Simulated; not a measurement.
Debugging a convergence test of the plane-wave cutoff of HfMo, space group Cmmm (the DFT code, driven from Python).

`ecut.py`
```python
"""Convergence of HfMo with the plane-wave cutoff."""

import logging
import sys

import dft as az
import matplotlib.pyplot as plt

logging.basicConfig(stream=sys.stdout, format="%(name)s: %(message)s")
logger = logging.getLogger("dft_job")
logger.setLevel(logging.INFO)

crystal = (
    az.Lattice.of((1.6712, -2.47247, 0.0), (1.6712, 2.47247, 0.0), (0.0, 0.0, 4.44701))
    .atom("Hf", (0.0, 0.0, 0.0))
    .atom("Mo", (0.5, 0.5, 0.5))
)

base = (
    crystal.calculation()
    .functional(az.Functional.R2SCAN)
    .kpoints(12, 12, 8, center="gamma")
    .occupations(az.OccupationsMethod.FERMI_DIRAC, width=0.15)
    .mixing("anderson", beta=1.5, ndim=2)
    .scf(max_iterations=70)
    .stress()
)

rows = []
for value in [250, 325, 400, 475, 550, 625]:
    data = base.basis(value).run(threads=1, pin="off").report
    rows.append((value, data["free_energy_ev"] / len(data["lattice"]["sites"]), data["n_iterations"], sum(data["stress_gpa"][i][i] for i in range(3)) / 3, data["n_pw"]))

logger.info(" cutoff (eV)   F/atom (eV)    iterations       P (GPa)   plane waves")
for row in rows:
    logger.info(f"{str(row[0]):>12s}  {row[1]:12.5f}  {row[2]:12d}  {row[3]:12.3f}  {row[4]:12d}")

# differences from the last row
for row in rows[:-1]:
    shift = 1000 * (row[1] - rows[-1][1])
    logger.info(f"{row[0]}: {shift:+.2f} meV/atom" + ("  (within 5 meV)" if abs(shift) < 5 else ""))
plt.figure(figsize=(4.5, 3))
plt.plot([str(row[0]) for row in rows], [1000 * (row[1] - rows[-1][1]) for row in rows], "o-")
plt.xlabel("cutoff (eV)")
plt.ylabel("F - F(last) (meV/atom)")
plt.tight_layout()
plt.savefig("ecut.png", dpi=100)
```

```console
$ python ecut.py
Traceback (most recent call last):
  File "ecut.py", line 31, in <module>
    data = base.basis(value).run(threads=1, pin="off").report
           ~~~~~~~~~~~~~~~~~~~~~^^^^^^^^^^^^^^^^^^^^^^
  ...
dft.RefusalError: invalid value for `scf.mixing.beta`: must be finite and in (0, 1]; got 1.5
$ echo $?
1
```
(Library frames cut from the traceback.)

Find the fault and give the corrected script.

The fault: the mixing step is too large. The change:

```diff
--- before
+++ after
@@ -23,3 +23,2 @@
     .occupations(az.OccupationsMethod.FERMI_DIRAC, width=0.15)
-    .mixing("anderson", beta=1.5, ndim=2)
     .scf(max_iterations=70)
```

The mended script runs so:

Output of `python ecut.py`:
```text
DeckWarning: basis.ecutwfc = 250 eV is below the records' recommended 500 eV, and the density's cutoff is lower with it unless basis.ecutrho_ratio is high enough to keep the records' density cutoff: compare with a run at a higher cutoff
DeckWarning: basis.ecutwfc = 325 eV is below the records' recommended 500 eV, and the density's cutoff is lower with it unless basis.ecutrho_ratio is high enough to keep the records' density cutoff: compare with a run at a higher cutoff
DeckWarning: basis.ecutwfc = 400 eV is below the records' recommended 500 eV, and the density's cutoff is lower with it unless basis.ecutrho_ratio is high enough to keep the records' density cutoff: compare with a run at a higher cutoff
DeckWarning: basis.ecutwfc = 475 eV is below the records' recommended 500 eV, and the density's cutoff is lower with it unless basis.ecutrho_ratio is high enough to keep the records' density cutoff: compare with a run at a higher cutoff
dft_job:  cutoff (eV)   F/atom (eV)    iterations       P (GPa)   plane waves
dft_job:          250  -10349.43607             9        -2.140           337
dft_job:          325  -10350.22944             7        -1.381           495
dft_job:          400  -10350.25461             7        -1.412           671
dft_job:          475  -10350.25646             8        -1.404           871
dft_job:          550  -10350.25758             8        -1.393          1099
dft_job:          625  -10350.25829             8        -1.394          1287
dft_job: 250: +822.22 meV/atom
dft_job: 325: +28.85 meV/atom
dft_job: 400: +3.68 meV/atom  (within 5 meV)
dft_job: 475: +1.83 meV/atom  (within 5 meV)
dft_job: 550: +0.71 meV/atom  (within 5 meV)
```
(Warnings from the package without file and line.)

A Fermi-Dirac width this large means warm electrons, whose thermal share enters the free energy. Pressure is positive in compression. Spin-orbit coupling, which matters for elements this heavy, is left out. This cell is a computed structure, which may not be the phase found in nature. Shifts are counted from the last row, which is itself no proven limit. Wall time of the script: 2 min on 1 thread of Arm Neoverse V2, on a shared host, peak memory 0.74 GiB.
